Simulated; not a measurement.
# BaTiO3: one candidate structure, part 2 of 3

Aim: relax BaTiO3 from this start, structure listed in a database for this formula (R3m, No. 160), and see where it ends.

DFT r2SCAN, scalar-relativistic, plane waves, PAW.

## 3. Relaxing cell and atoms

Input file input.yaml:

```yaml
crystal:
  lattice:
    - [2.8482561214, 1.6444414384, 2.3355603327]
    - [-2.8482561214, 1.6444414384, 2.3355603327]
    - [0.0, -3.2888828769, 2.3355603327]
  atoms:
    - { symbol: Ba, position: [0.00014604, 0.00014604, 0.00014604] }
    - { symbol: Ti, position: [0.51333771, 0.51333771, 0.51333771] }
    - { symbol: O, position: [0.48895031, 0.97971663, 0.48895031] }
    - { symbol: O, position: [0.48895031, 0.48895031, 0.97971663] }
    - { symbol: O, position: [0.97971663, 0.48895031, 0.48895031] }
basis:
  ecutwfc: 500
kpoints:
  mp_grid: { grid: [6, 6, 6] }
hamiltonian:
  xc: r2scan
scf:
  occupations: { method: gaussian, width: 0.02 }
output:
  forces: true
  stress: true
  eigenvalues: true
relax:
  adjacent_minimum: "off"
  f_tol: 0.01
  max_steps: 80
  cell: { stress_tol: 0.05 }
```

Started as:

```
dft run input.yaml --threads 1 --pin off --max-ram 3072MiB --backend cpu --events-out ev --progress --plain --runs-dir out
```

What it wrote:

```text
Warning: RAYON_NUM_THREADS=1 ignored (pool sized by the plan → 1); use --threads N
Engine: dft, x86_64-unknown-linux-gnu
Pseudopotentials: kind: paw
Pseudopotential: Ba, paw, valence charge 10, recommended cutoff 500 eV (meta_gga), Ba.paw
Pseudopotential: Ti, paw, valence charge 12, recommended cutoff 500 eV (meta_gga), Ti.paw
Pseudopotential: O, paw, valence charge 6, recommended cutoff 500 eV (meta_gga), O.paw
Functional definition: r2SCAN
  parameter k0 = 0.174
  parameter k1 = 0.065
  parameter a1 = 4.9479
  exchange = r2scan_x(k0 = k0, k1 = k1, a1 = a1)
  correlation = r2scan_c
Crystal: 5 atoms, lattice volume = 65.636 Å³
Basis set: ecut = 500 eV, 1713 PW (Γ), exchange–correlation on 120×120×120 points (64 copies of the dense FFT grid, shifted against one another)
Bands: 25, of which v1, the nominal top of the filled ones, is band 20 counted from 1 (19 counted from 0)
Symmetry: 6 space group operations
Space group: R3m (ITA 160), of the structure as read, at distance tolerance 4.0e-5 Å
k-points: 32 of 216 (time reversal used)
Non-local potential: Ba, projectors of the file, l = 0: 3, l = 1: 2, l = 2: 2, l = 3: 2
Non-local potential: Ti, projectors of the file, l = 0: 3, l = 1: 2, l = 2: 3, l = 3: 1
Non-local potential: O, projectors of the file, l = 0: 2, l = 1: 2, l = 2: 1
PAW form: soft (Blöchl's): semilocal exchange-correlation on the pseudo side does not see the compensation charge
PAW frozen core: Ba, regenerated for the run's functional (the file was generated under x = pbe(κ = 0.804, μ = 0.2195149727645171), c = pbe(β = 0.06672455060314922))
PAW frozen core: Ti, regenerated for the run's functional (the file was generated under x = pbe(κ = 0.804, μ = 0.2195149727645171), c = pbe(β = 0.06672455060314922))
PAW frozen core: O, regenerated for the run's functional (the file was generated under x = pbe(κ = 0.804, μ = 0.2195149727645171), c = pbe(β = 0.06672455060314922))
PAW one-centre angular grid: Ba, 302 points (default); XC on 160 Gauss nodes
PAW one-centre angular grid: Ti, 590 points (default); XC on 160 Gauss nodes
PAW one-centre angular grid: O, 302 points (default); XC on 160 Gauss nodes
Initial density: superposition of atomic densities (neutral atoms: chi_scale 0, normalization atom), corrected by the library's trained network
Initial wavefunctions: pseudopotential atomic-orbital guess
Functional: x = r2scan, c = r2scan; τ floored in thin density (d = 2e-4 eV/Å³)
SCF iter   1: F=—  HF=-10183.739393 eV  |F-HF|=—  |Δ(HF+E_count)|=         —  Δρ=2.10e-2  dr2=3.65e-1  dr2_τ=2.39e-1  ethr=1.77e-3  ⟨swp⟩=6.3  Hψ=4091  notcnv=0
preconditioner: auto → Resta (q_TF=auto, 2.512 Å⁻¹)  ε∞=4.9  [insulator: Δε(μ)=3.220 eV  Ē_g=13.075 eV  σ=0.020 eV  W_gap=1.00  n_scr=18 (ndim 8)  ℏωp=25.9 eV  f_vac=0.000  D(μ)=0.00/eV (n_scr^D=0)  ε∞_Penn≈4.9]
SCF iter   2: F=—  HF=-10183.840927 eV  |F-HF|=—  |Δ(HF+E_count)|=   1.02e-1  Δρ=1.12e-2  dr2=5.25e-2  dr2_τ=2.04e-2  ethr=9.13e-4  ⟨swp⟩=3.3  Hψ=1747  notcnv=0  defer=32
SCF iter   3: F=—  HF=-10183.833775 eV  |F-HF|=—  |Δ(HF+E_count)|=   7.15e-3  Δρ=3.57e-3  dr2=5.71e-3  dr2_τ=4.23e-4  ethr=1.31e-4  ⟨swp⟩=2.1  Hψ=1189  notcnv=0  defer=32
SCF iter   4: F=—  HF=-10183.832998 eV  |F-HF|=—  |Δ(HF+E_count)|=   7.77e-4  Δρ=1.49e-3  dr2=1.03e-3  dr2_τ=1.64e-4  ethr=1.43e-5  ⟨swp⟩=2.0  Hψ=1409  notcnv=0  defer=32
SCF iter   5: F=—  HF=-10183.832859 eV  |F-HF|=—  |Δ(HF+E_count)|=   1.39e-4  Δρ=3.24e-4  dr2=5.21e-5  dr2_τ=4.41e-6  ethr=2.58e-6  ⟨swp⟩=2.7  Hψ=1197  notcnv=0  defer=32
SCF iter   6: F=—  HF=-10183.832859 eV  |F-HF|=—  |Δ(HF+E_count)|=   2.08e-7  Δρ=8.18e-5  dr2=5.28e-6  dr2_τ=3.10e-7  ethr=1.30e-7  ⟨swp⟩=2.2  Hψ=1152  notcnv=0  defer=32
SCF iter   7: F=-10183.832858 eV  HF=-10183.832858 eV  |F-HF|=1.93e-8  |Δ(HF+E_count)|=   5.08e-7  Δρ=6.62e-6  dr2=1.62e-8  dr2_τ=6.40e-9  ethr=2.50e-10  ⟨swp⟩=8.8  Hψ=4301  notcnv=0
SCF 1 converged in 7 iterations: F = -10183.832858 eV  dr2 = 1.62e-8
relax step   1: F+E_penalty+E_count = -10183.83285805 eV  Δ(F+E_penalty+E_count) = +0.000e0 eV  max|allowed force component| = 1.803e-1 eV/Å  Δτ_max = 0.0000 Å  P = -1.796 GPa  Ω = 65.636 Å³  (7 SCF iters, dr2 threshold 1.00e-7 eV, accepted)
Crystal: 5 atoms, lattice volume = 64.839 Å³
Basis set: ecut = 500 eV, 1647 PW (Γ), exchange–correlation on 120×120×120 points (64 copies of the dense FFT grid, shifted against one another)
Initial density: handed on by an earlier stage of this run
Initial wavefunctions: those handed on with the density
iter 1 solved again at ethr=3.59e-6 eV; its pass at ethr=3.10e-3 eV (dr2=1.44e-3 eV) is discarded
SCF iter   1: F=—  HF=-10183.831378 eV  |F-HF|=—  |Δ(HF+E_count)|=         —  Δρ=1.43e-3  dr2=1.39e-3  dr2_τ=8.36e-3  ethr=3.59e-6  ⟨swp⟩=2.0  Hψ=4245  notcnv=0
preconditioner: auto → Resta (q_TF=auto, 2.517 Å⁻¹)  ε∞=5.2  [insulator: Δε(μ)=2.809 eV  Ē_g=12.777 eV  σ=0.020 eV  W_gap=1.00  n_scr=18 (ndim 8)  ℏωp=26.1 eV  f_vac=0.000  D(μ)=0.00/eV (n_scr^D=0)  ε∞_Penn≈5.2]
SCF iter   2: F=—  HF=-10183.836654 eV  |F-HF|=—  |Δ(HF+E_count)|=   5.28e-3  Δρ=6.26e-4  dr2=3.02e-4  dr2_τ=4.39e-5  ethr=3.48e-6  ⟨swp⟩=2.0  Hψ=1569  notcnv=0
SCF iter   3: F=—  HF=-10183.836625 eV  |F-HF|=—  |Δ(HF+E_count)|=   2.91e-5  Δρ=3.45e-4  dr2=1.08e-4  dr2_τ=5.79e-6  ethr=7.54e-7  ⟨swp⟩=2.9  Hψ=1514  notcnv=0
SCF iter   4: F=—  HF=-10183.836611 eV  |F-HF|=—  |Δ(HF+E_count)|=   1.35e-5  Δρ=1.13e-4  dr2=7.46e-6  dr2_τ=6.00e-7  ethr=2.70e-7  ⟨swp⟩=2.0  Hψ=1184  notcnv=0
SCF iter   5: F=—  HF=-10183.836612 eV  |F-HF|=—  |Δ(HF+E_count)|=   8.81e-7  Δρ=3.40e-5  dr2=6.98e-7  dr2_τ=7.75e-8  ethr=1.87e-8  ⟨swp⟩=2.0  Hψ=1100  notcnv=0
SCF iter   6: F=-10183.836612 eV  HF=-10183.836612 eV  |F-HF|=1.06e-8  |Δ(HF+E_count)|=   5.99e-9  Δρ=8.15e-6  dr2=2.68e-8  dr2_τ=3.97e-9  ethr=1.25e-9  ⟨swp⟩=4.4  Hψ=3009  notcnv=0
SCF 2 converged in 6 iterations: F = -10183.836612 eV  dr2 = 2.68e-8
relax step   2: F+E_penalty+E_count = -10183.83661203 eV  Δ(F+E_penalty+E_count) = -3.754e-3 eV  max|allowed force component| = 9.089e-2 eV/Å  Δτ_max = 0.0129 Å  P = +0.250 GPa  Ω = 64.839 Å³  energy of the carried Pulay correction = +3.301e-4 eV  (6 SCF iters, dr2 threshold 5.00e-7 eV, accepted)
Crystal: 5 atoms, lattice volume = 64.924 Å³
iter 1 solved again at ethr=1.90e-6 eV; its pass at ethr=3.10e-3 eV (dr2=7.59e-4 eV) is discarded
SCF iter   1: F=—  HF=-10183.835654 eV  |F-HF|=—  |Δ(HF+E_count)|=         —  Δρ=8.11e-4  dr2=7.81e-4  dr2_τ=3.05e-3  ethr=1.90e-6  ⟨swp⟩=2.3  Hψ=3928  notcnv=0
preconditioner: auto → Resta (q_TF=auto, 2.517 Å⁻¹)  ε∞=5.2  [insulator: Δε(μ)=2.791 eV  Ē_g=12.753 eV  σ=0.020 eV  W_gap=1.00  n_scr=18 (ndim 8)  ℏωp=26.1 eV  f_vac=0.000  D(μ)=0.00/eV (n_scr^D=0)  ε∞_Penn≈5.2]
SCF iter   2: F=—  HF=-10183.837135 eV  |F-HF|=—  |Δ(HF+E_count)|=   1.48e-3  Δρ=4.59e-4  dr2=2.39e-4  dr2_τ=1.07e-5  ethr=1.90e-6  ⟨swp⟩=2.0  Hψ=1455  notcnv=0
SCF iter   3: F=—  HF=-10183.837098 eV  |F-HF|=—  |Δ(HF+E_count)|=   3.73e-5  Δρ=4.35e-4  dr2=1.38e-4  dr2_τ=1.59e-5  ethr=5.98e-7  ⟨swp⟩=2.0  Hψ=1336  notcnv=0
SCF iter   4: F=—  HF=-10183.837074 eV  |F-HF|=—  |Δ(HF+E_count)|=   2.41e-5  Δρ=7.85e-5  dr2=2.97e-6  dr2_τ=3.49e-7  ethr=3.46e-7  ⟨swp⟩=2.8  Hψ=1269  notcnv=0
SCF iter   5: F=-10183.837075 eV  HF=-10183.837075 eV  |F-HF|=9.86e-8  |Δ(HF+E_count)|=   1.73e-6  Δρ=2.42e-5  dr2=2.38e-7  dr2_τ=4.04e-8  ethr=1.25e-9  ⟨swp⟩=5.3  Hψ=3640  notcnv=0
SCF 3 converged in 5 iterations: F = -10183.837075 eV  dr2 = 2.38e-7
relax step   3: F+E_penalty+E_count = -10183.83707550 eV  Δ(F+E_penalty+E_count) = -4.635e-4 eV  max|allowed force component| = 4.762e-2 eV/Å  Δτ_max = 0.0126 Å  P = +0.048 GPa  Ω = 64.924 Å³  energy of the carried Pulay correction = +2.946e-4 eV  (5 SCF iters, dr2 threshold 5.00e-7 eV, accepted)
Crystal: 5 atoms, lattice volume = 65.018 Å³
Basis set: ecut = 500 eV, 1659 PW (Γ), exchange–correlation on 120×120×120 points (64 copies of the dense FFT grid, shifted against one another)
iter 1 solved again at ethr=1.33e-6 eV; its pass at ethr=3.10e-3 eV (dr2=5.33e-4 eV) is discarded
SCF iter   1: F=—  HF=-10183.836578 eV  |F-HF|=—  |Δ(HF+E_count)|=         —  Δρ=9.20e-4  dr2=5.54e-4  dr2_τ=3.08e-3  ethr=1.33e-6  ⟨swp⟩=1.1  Hψ=3435  notcnv=0
preconditioner: auto → Resta (q_TF=auto, 2.516 Å⁻¹)  ε∞=5.2  [insulator: Δε(μ)=2.825 eV  Ē_g=12.760 eV  σ=0.020 eV  W_gap=1.00  n_scr=18 (ndim 8)  ℏωp=26.1 eV  f_vac=0.000  D(μ)=0.00/eV (n_scr^D=0)  ε∞_Penn≈5.2]
SCF iter   2: F=—  HF=-10183.837435 eV  |F-HF|=—  |Δ(HF+E_count)|=   8.57e-4  Δρ=4.98e-4  dr2=1.18e-4  dr2_τ=2.38e-5  ethr=1.33e-6  ⟨swp⟩=2.0  Hψ=1600  notcnv=0
SCF iter   3: F=—  HF=-10183.837415 eV  |F-HF|=—  |Δ(HF+E_count)|=   2.00e-5  Δρ=2.22e-4  dr2=2.28e-5  dr2_τ=2.52e-6  ethr=2.96e-7  ⟨swp⟩=2.5  Hψ=1283  notcnv=0
SCF iter   4: F=—  HF=-10183.837413 eV  |F-HF|=—  |Δ(HF+E_count)|=   1.89e-6  Δρ=8.16e-5  dr2=2.87e-6  dr2_τ=2.56e-7  ethr=5.69e-8  ⟨swp⟩=2.1  Hψ=1277  notcnv=0
SCF iter   5: F=—  HF=-10183.837413 eV  |F-HF|=—  |Δ(HF+E_count)|=   1.81e-7  Δρ=2.29e-5  dr2=1.90e-7  dr2_τ=1.59e-8  ethr=7.18e-9  ⟨swp⟩=2.0  Hψ=1091  notcnv=0
SCF iter   6: F=-10183.837413 eV  HF=-10183.837413 eV  |F-HF|=1.82e-10  |Δ(HF+E_count)|=   9.23e-8  Δρ=3.01e-6  dr2=2.47e-9  dr2_τ=4.76e-10  ethr=3.57e-10  ⟨swp⟩=4.4  Hψ=3113  notcnv=0
SCF 4 converged in 6 iterations: F = -10183.837413 eV  dr2 = 2.47e-9
relax step   4: F+E_penalty+E_count = -10183.83741329 eV  Δ(F+E_penalty+E_count) = -3.378e-4 eV  max|allowed force component| = 4.393e-2 eV/Å  Δτ_max = 0.0057 Å  P = +0.048 GPa  Ω = 65.018 Å³  energy of the carried Pulay correction = +2.553e-4 eV  (6 SCF iters, dr2 threshold 1.43e-7 eV, accepted)
Crystal: 5 atoms, lattice volume = 65.235 Å³
Basis set: ecut = 500 eV, 1671 PW (Γ), exchange–correlation on 120×120×120 points (64 copies of the dense FFT grid, shifted against one another)
iter 1 solved again at ethr=2.50e-6 eV; its pass at ethr=3.10e-3 eV (dr2=1.00e-3 eV) is discarded
SCF iter   1: F=—  HF=-10183.836977 eV  |F-HF|=—  |Δ(HF+E_count)|=         —  Δρ=1.25e-3  dr2=1.04e-3  dr2_τ=6.42e-3  ethr=2.50e-6  ⟨swp⟩=1.6  Hψ=3873  notcnv=0
preconditioner: auto → Resta (q_TF=auto, 2.515 Å⁻¹)  ε∞=5.1  [insulator: Δε(μ)=2.857 eV  Ē_g=12.770 eV  σ=0.020 eV  W_gap=1.00  n_scr=18 (ndim 8)  ℏωp=26.0 eV  f_vac=0.000  D(μ)=0.00/eV (n_scr^D=0)  ε∞_Penn≈5.1]
SCF iter   2: F=—  HF=-10183.837464 eV  |F-HF|=—  |Δ(HF+E_count)|=   4.88e-4  Δρ=6.35e-4  dr2=2.02e-4  dr2_τ=4.43e-5  ethr=2.50e-6  ⟨swp⟩=2.0  Hψ=1501  notcnv=0
SCF iter   3: F=—  HF=-10183.837444 eV  |F-HF|=—  |Δ(HF+E_count)|=   1.99e-5  Δρ=3.16e-4  dr2=6.02e-5  dr2_τ=6.40e-6  ethr=5.05e-7  ⟨swp⟩=2.6  Hψ=1297  notcnv=0
SCF iter   4: F=—  HF=-10183.837438 eV  |F-HF|=—  |Δ(HF+E_count)|=   6.78e-6  Δρ=1.64e-4  dr2=1.40e-5  dr2_τ=1.23e-6  ethr=1.51e-7  ⟨swp⟩=1.0  Hψ=812  notcnv=0
SCF iter   5: F=—  HF=-10183.837439 eV  |F-HF|=—  |Δ(HF+E_count)|=   8.84e-7  Δρ=4.86e-5  dr2=1.05e-6  dr2_τ=8.22e-8  ethr=3.49e-8  ⟨swp⟩=2.8  Hψ=1394  notcnv=0
SCF iter   6: F=-10183.837439 eV  HF=-10183.837439 eV  |F-HF|=4.89e-9  |Δ(HF+E_count)|=   4.05e-7  Δρ=5.59e-6  dr2=2.58e-8  dr2_τ=2.51e-9  ethr=3.10e-10  ⟨swp⟩=3.0  Hψ=3362  notcnv=0
SCF 5 converged in 6 iterations: F = -10183.837439 eV  dr2 = 2.58e-8
relax step   5: F+E_penalty+E_count = -10183.83743891 eV  Δ(F+E_penalty+E_count) = -2.562e-5 eV  max|allowed force component| = 4.612e-2 eV/Å  Δτ_max = 0.0068 Å  P = -0.085 GPa  Ω = 65.235 Å³  energy of the carried Pulay correction = +1.652e-4 eV  (6 SCF iters, dr2 threshold 1.24e-7 eV, accepted)
Crystal: 5 atoms, lattice volume = 65.139 Å³
iter 1 solved again at ethr=3.40e-7 eV; its pass at ethr=3.10e-3 eV (dr2=1.36e-4 eV) is discarded
SCF iter   1: F=—  HF=-10183.837737 eV  |F-HF|=—  |Δ(HF+E_count)|=         —  Δρ=4.89e-4  dr2=1.43e-4  dr2_τ=1.47e-3  ethr=3.40e-7  ⟨swp⟩=2.7  Hψ=4018  notcnv=0
preconditioner: auto → Resta (q_TF=auto, 2.515 Å⁻¹)  ε∞=5.1  [insulator: Δε(μ)=2.876 eV  Ē_g=12.794 eV  σ=0.020 eV  W_gap=1.00  n_scr=18 (ndim 8)  ℏωp=26.0 eV  f_vac=0.000  D(μ)=0.00/eV (n_scr^D=0)  ε∞_Penn≈5.1]
SCF iter   2: F=—  HF=-10183.837748 eV  |F-HF|=—  |Δ(HF+E_count)|=   1.12e-5  Δρ=2.42e-4  dr2=2.51e-5  dr2_τ=6.76e-6  ethr=3.40e-7  ⟨swp⟩=2.0  Hψ=1359  notcnv=0
SCF iter   3: F=—  HF=-10183.837741 eV  |F-HF|=—  |Δ(HF+E_count)|=   6.33e-6  Δρ=1.21e-4  dr2=7.77e-6  dr2_τ=9.72e-7  ethr=6.28e-8  ⟨swp⟩=2.4  Hψ=1240  notcnv=0
SCF iter   4: F=—  HF=-10183.837741 eV  |F-HF|=—  |Δ(HF+E_count)|=   1.28e-7  Δρ=6.30e-5  dr2=1.64e-6  dr2_τ=2.17e-7  ethr=1.94e-8  ⟨swp⟩=1.1  Hψ=830  notcnv=0
SCF iter   5: F=-10183.837742 eV  HF=-10183.837742 eV  |F-HF|=2.75e-8  |Δ(HF+E_count)|=   2.24e-7  Δρ=1.85e-5  dr2=1.21e-7  dr2_τ=1.28e-8  ethr=3.32e-10  ⟨swp⟩=2.9  Hψ=3431  notcnv=0
SCF 6 converged in 5 iterations: F = -10183.837742 eV  dr2 = 1.21e-7
relax step   6: F+E_penalty+E_count = -10183.83774174 eV  Δ(F+E_penalty+E_count) = -3.028e-4 eV  max|allowed force component| = 1.040e-3 eV/Å  Δτ_max = 0.0034 Å  P = +0.001 GPa  Ω = 65.139 Å³  energy of the carried Pulay correction = +2.051e-4 eV  (5 SCF iters, dr2 threshold 1.33e-7 eV, accepted)
Initial wavefunctions: pseudopotential atomic-orbital guess (no wavefunctions were taken with the density)
iter 1 solved again at ethr=2.89e-8 eV; its pass at ethr=3.10e-3 eV (dr2=1.16e-5 eV) is discarded
SCF iter   1: F=—  HF=-10183.837531 eV  |F-HF|=—  |Δ(HF+E_count)|=         —  Δρ=2.72e-5  dr2=1.45e-7  dr2_τ=1.65e-7  ethr=2.89e-8  ⟨swp⟩=3.0  Hψ=6354  notcnv=0
preconditioner: auto → Resta (q_TF=auto, 2.515 Å⁻¹)  ε∞=5.1  [insulator: Δε(μ)=2.868 eV  Ē_g=12.786 eV  σ=0.020 eV  W_gap=1.00  n_scr=18 (ndim 8)  ℏωp=26.0 eV  f_vac=0.000  D(μ)=0.00/eV (n_scr^D=0)  ε∞_Penn≈5.1]
SCF iter   2: F=—  HF=-10183.837527 eV  |F-HF|=—  |Δ(HF+E_count)|=   3.39e-6  Δρ=1.51e-5  dr2=5.38e-8  dr2_τ=1.31e-8  ethr=3.63e-10  ⟨swp⟩=2.2  Hψ=1165  notcnv=0
SCF iter   3: F=—  HF=-10183.837527 eV  |F-HF|=—  |Δ(HF+E_count)|=   3.29e-8  Δρ=4.16e-6  dr2=1.20e-8  dr2_τ=1.38e-9  ethr=1.35e-10  ⟨swp⟩=2.6  Hψ=1492  notcnv=0
SCF iter   4: F=—  HF=-10183.837527 eV  |F-HF|=—  |Δ(HF+E_count)|=   1.52e-9  Δρ=1.53e-6  dr2=1.10e-9  dr2_τ=1.81e-10  ethr=2.99e-11  ⟨swp⟩=2.4  Hψ=1265  notcnv=0
SCF iter   5: F=—  HF=-10183.837527 eV  |F-HF|=—  |Δ(HF+E_count)|=  9.82e-11  Δρ=3.31e-7  dr2=5.30e-11  dr2_τ=7.24e-12  ethr=2.76e-12  ⟨swp⟩=2.0  Hψ=1083  notcnv=0
SCF iter   6: F=-10183.837527 eV  HF=-10183.837527 eV  |F-HF|=3.64e-12  |Δ(HF+E_count)|=  3.09e-11  Δρ=7.02e-8  dr2=2.17e-12  dr2_τ=2.87e-13  ethr=1.00e-12  ⟨swp⟩=4.0  Hψ=2827  notcnv=0
SCF 7 converged in 6 iterations: F = -10183.837527 eV  dr2 = 2.17e-12
relax step   7: F+E_penalty+E_count = -10183.83752726 eV  Δ(F+E_penalty+E_count) = +2.145e-4 eV  max|allowed force component| = 1.304e-3 eV/Å  Δτ_max = 0.0000 Å  P = +0.004 GPa  Ω = 65.139 Å³  stress off target by 6.46e-3 GPa  SCF on the basis re-selected at this cell (its energy is not comparable with the rows above)  (6 SCF iters)
basis re-selected at this cell: Δ(F+E_penalty+E_count) = +2.145e-4 eV, ΔP = +0.003 GPa vs the last step (what re-selecting the basis moved, of the pressure what is left beyond the Pulay correction that the steps carried, after the strain that the cell walked since its last selection, with what the two solves' SCF thresholds leave and, on support functions, any second-order correction that the steps lacked; it is no measure of the basis error at this ecutwfc). This SCF's stress stands 6.46e-3 GPa from its target on what of the cell is left free (relax.cell.stress_tol is 5.00e-2 GPa) and its largest allowed force component is 1.30e-3 eV/Å (relax.f_tol is 1.00e-2 eV/Å): within both
SCF converged after 6 iterations
Free energy (F): -10183.837527 eV
Harris-Foulkes:  -10183.837527 eV  (|F-HF|=3.64e-12)
Internal energy: -10183.837527 eV  (E = F + TS)
E sigma→0 (E₀):  -10183.837527 eV
Fermi energy:    11.138796 eV
--- Per-component energies (eV) ---
  E_band       = -181.790386
  E_kinetic    = 974.155428
  E_local      = -2139.578151  (includes V_loc(G=0)·N_el)
  E_nonlocal   = 199.852662
  E_hartree    = 836.304105
  E_xc         = -475.245826
  E_vxc        = -604.270187  (∫ρ·V_xc dr)
  E_paw        = -6785.310146  (= ΣΔE_a)
  E_vpaw       = -321.426193  (= ΣTr[D̂ρ^β])
  E_aug_tail   = 0.003181  (compensation charges beyond the density's cutoff)
  E_vtau       = 36.864687  (kinetic-family band-sum trace: ∫τ·v_τ [+ j·A + Jᵃ·Aᵃ] dr)
  E_ewald      = -2793.739916
  E_core_change = -0.278864  (= ΣΔE_core)
  E_smearing   = -0.000000  (= −TS)
  E_closure    = -0.000000  (closes the sum)
  Σ components = -10183.837527   (vs F -10183.837527, Δ=0.00e0)
--- Forces (eV/Å), atoms counted from 1 ---
  atom   1  Ba    -0.00000000     0.00000000    -0.00132518
  atom   2  Ti    -0.00000000    -0.00000000     0.00019354
  atom   3  O      0.00017729    -0.00010236     0.00034231
  atom   4  O      0.00000000     0.00020472     0.00034231
  atom   5  O     -0.00017729    -0.00010236     0.00034231
  max |Σ_I F_I| component: 1.05e-4 eV/Å
--- Stress (GPa, compression-positive) ---
        0.002739       0.000000       0.000000
       -0.000000       0.002739      -0.000000
        0.000000      -0.000000       0.006464
  P = ⅓ Tr σ = 0.0040 GPa (0.040 kbar)
--- Band table (eV; the first three rows and the last of 32) ---
  k-point 0: bands = ["-48.7858", "-23.9791", "-23.9791", "-23.9758", "-15.6188", "-8.0087", "-7.3846", "-7.3846", "-0.3891", "-0.3884", "-0.3884", "7.4745", "7.4745", "7.4804", "8.3464", "8.3464", "8.6201", "9.1589", "9.2813", "9.2813", "12.5728", "12.5728", "12.7279", "14.5786", "14.5786"]
  k-point 1: bands = ["-48.7855", "-23.9916", "-23.9786", "-23.9762", "-15.5891", "-8.0255", "-7.3773", "-7.3568", "-0.3504", "-0.3494", "-0.2976", "7.0257", "7.4055", "7.4218", "8.1054", "8.1270", "8.4656", "8.7652", "9.1682", "9.2165", "12.6096", "12.9066", "12.9383", "14.5750", "15.1963"]
  k-point 2: bands = ["-48.7851", "-24.0182", "-23.9776", "-23.9753", "-15.5284", "-8.1362", "-7.3626", "-7.2094", "-0.2720", "-0.2668", "-0.1178", "6.1945", "7.1926", "7.2108", "7.7973", "7.8098", "8.1712", "8.2979", "8.8883", "8.9566", "12.6822", "13.5103", "13.6302", "14.5602", "15.9783"]
  k-point 31: bands = ["-48.7832", "-24.0269", "-24.0269", "-24.0232", "-15.3563", "-7.1867", "-7.1706", "-7.1706", "-1.0673", "-1.0673", "-1.0569", "5.3888", "6.0354", "6.0354", "7.3562", "7.3562", "7.4069", "9.6824", "9.6824", "9.7049", "14.3795", "14.5567", "14.5567", "16.9632", "16.9632"]
--- Relaxed structure (6 steps of the walk, 6 accepted, 1 SCFs on fresh bases) ---
  F+E_penalty+E_count = -10183.83752726 eV   max|allowed force component| = 1.304e-3 eV/Å   (the final SCF, on the basis selected at the relaxed cell)
  cell:  # Å, volume = 65.1392 Å³
    - [2.8400169739116055, 1.6396845643743352, 2.3313648906830293]
    - [-2.8400169739116055, 1.6396845643743352, 2.3313648906830293]
    - [-4.052874688999305e-19, -3.27936912879858, 2.3313648906479263]
  atoms:
    - { symbol: Ba, position: [0.0012888014632869789, 0.0012888014632869789, 0.0012888014632869798] }
    - { symbol: Ti, position: [0.5147224842852328, 0.5147224842852328, 0.514722484285233] }
    - { symbol: O, position: [0.4882246761627, 0.9786403619260796, 0.48822467616270027] }
    - { symbol: O, position: [0.4882246761626998, 0.4882246761626998, 0.9786403619260797] }
    - { symbol: O, position: [0.9786403619260796, 0.4882246761627, 0.48822467616270027] }
```

Wall time 36 s (1 thread of Intel Xeon 6975P-C (Granite Rapids), shared host); peak memory 0.54 GiB.

Relaxation path:

```
step  energy from step 1 (eV/cell)  largest force component (eV/Å)  pressure (GPa)  volume (Å³)
   1                        0.0000                          0.1803           -1.80        65.64
   2                       -0.0038                          0.0909            0.25        64.84
   3                       -0.0042                          0.0476            0.05        64.92
   4                       -0.0046                          0.0439            0.05        65.02
   5                       -0.0046                          0.0461           -0.09        65.24
   6                       -0.0049                          0.0010            0.00        65.14
   7                       -0.0047                          0.0013            0.00        65.14
```

Step 1 is the start. Step 7 repeats the geometry before it on a plane-wave basis chosen anew for that cell, so its energy need not be comparable with the rows above.

Lengths and angles in the start's conventional setting:

|  | before | after | change |
| --- | --- | --- | --- |
| a (Å) | 5.697 | 5.680 | -0.3 % |
| b (Å) | 5.697 | 5.680 | -0.3 % |
| c (Å) | 7.007 | 6.994 | -0.2 % |
| volume (Å³/atom) | 13.13 | 13.03 | -0.8 % |
| shortest distance (Å) | 1.886 | 1.872 | -0.7 % |
| space group (0.01 Å) | R3m | R3m | same |

The run keeps the 6 symmetry operations of the start, so it could not have lowered the symmetry.

[end of part 2 of 3]
